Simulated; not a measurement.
Debugging cell relaxations under several functionals of Rb₃Sn, space group Fm-3m (the Python package of the program (0.2.0)).

`rb3sn_lattice.py`
```python
import dft as az
import numpy as np

def edges_and_angles(cell):
    cell = np.asarray(cell)
    a, b, c = np.linalg.norm(cell, axis=1)
    cosines = cell[1] @ cell[2] / (b * c), cell[0] @ cell[2] / (a * c), cell[0] @ cell[1] / (a * b)
    return (a, b, c, *np.degrees(np.arccos(cosines)))

cell = (
    az.Lattice.fcc(9.31717)
    .space_group(231)
    .atom("Rb", (0.25, 0.75, 0.75))
    .atom("Rb", (0.5, 0.0, 0.0))
    .atom("Sn", (0.0, 0.0, 0.0))
    .primitive()
)

base = (
    cell.calculation()
    .kpoints(density=3.4)
    .occupations("fermi_dirac", width=0.1)
    .basis(31 * az.Ry)
    .relax(cell=True, max_steps=30)
)

levels = [("rpbe", "none"), ("lda", "none"), ("r2scan", "d4"), ("r2scan", "rvv10")]
print("level            a       b       c    alpha   beta  gamma  V/atom  steps")
for name, dispersion in levels:
    seen = []
    run = base.functional(name, dispersion=dispersion).session().plan()
    outcome = run.execute(on_event=lambda e: seen.append(e) if e["event"] == "relax_step" else None)
    cell = outcome.lattice.cell_ang
    label = name if dispersion == "none" else f"{name}+{dispersion}"
    print("{:13s} {:7.4f} {:7.4f} {:7.4f} {:6.2f} {:6.2f} {:6.2f}".format(label, *edges_and_angles(cell)), f"{abs(np.linalg.det(cell)) / len(outcome.lattice.sites):7.3f} {len(seen):5d}")
```

```console
$ python rb3sn_lattice.py
Traceback (most recent call last):
  File "rb3sn_lattice.py", line 12, in <module>
    .space_group(231)
     ~~~~~~~~~~~^^^^^
  ...
dft.errors.InputError: .space_group(231): the space groups are numbered 1 to 230, got 231  [crystal.space_group]
```
(Library frames cut from the traceback.)

What is wrong, and how is it mended?

The fault: space groups are numbered 1 to 230. The correction:

```diff
--- before
+++ after
@@ -11,3 +11,3 @@
     az.Lattice.fcc(9.31717)
-    .space_group(231)
+    .space_group(225)
     .atom("Rb", (0.25, 0.75, 0.75))
```

After the fix:

```console
$ python rb3sn_lattice.py
level            a       b       c    alpha   beta  gamma  V/atom  steps
rpbe           6.8153  6.8153  6.8153  60.00  60.00  60.00  55.961     5
lda            6.2233  6.2233  6.2233  60.00  60.00  60.00  42.607     5
DeckWarning: basis.ecutwfc = 421.77648681281397 eV is below the records' recommended 500 eV, and the density's cutoff is lower with it unless basis.ecutrho_ratio is high enough to keep the records' density cutoff: compare with a run at a higher cutoff
r2scan+d4      6.4480  6.4480  6.4480  60.00  60.00  60.00  47.392     4
r2scan+rvv10   6.4044  6.4044  6.4044  60.00  60.00  60.00  46.436     5
```
(Warnings from the package without file and line.)

Notes:
- The cutoff lies under the one recommended for these potentials in some of the runs.
- Forces vanish by symmetry, so the ions can't move, and the end may be a saddle.
- Dispersion corrections can be off by several per cent in the lattices of metals, and by several GPa in the pressure at a fixed cell.
- For a metal this k-point mesh is coarse: on a finer one energies can move by several to tens of meV an atom and pressures by half a GPa or more, differences at one mesh by less.
- Edges and angles are those of the cell as typed, here a primitive one, not of the conventional cell.
- This cell is a computed structure, which may not be the phase found in nature.
- Finished in 96 s on 1 thread of Arm Neoverse V2 (shared host), peak memory 0.96 GiB.
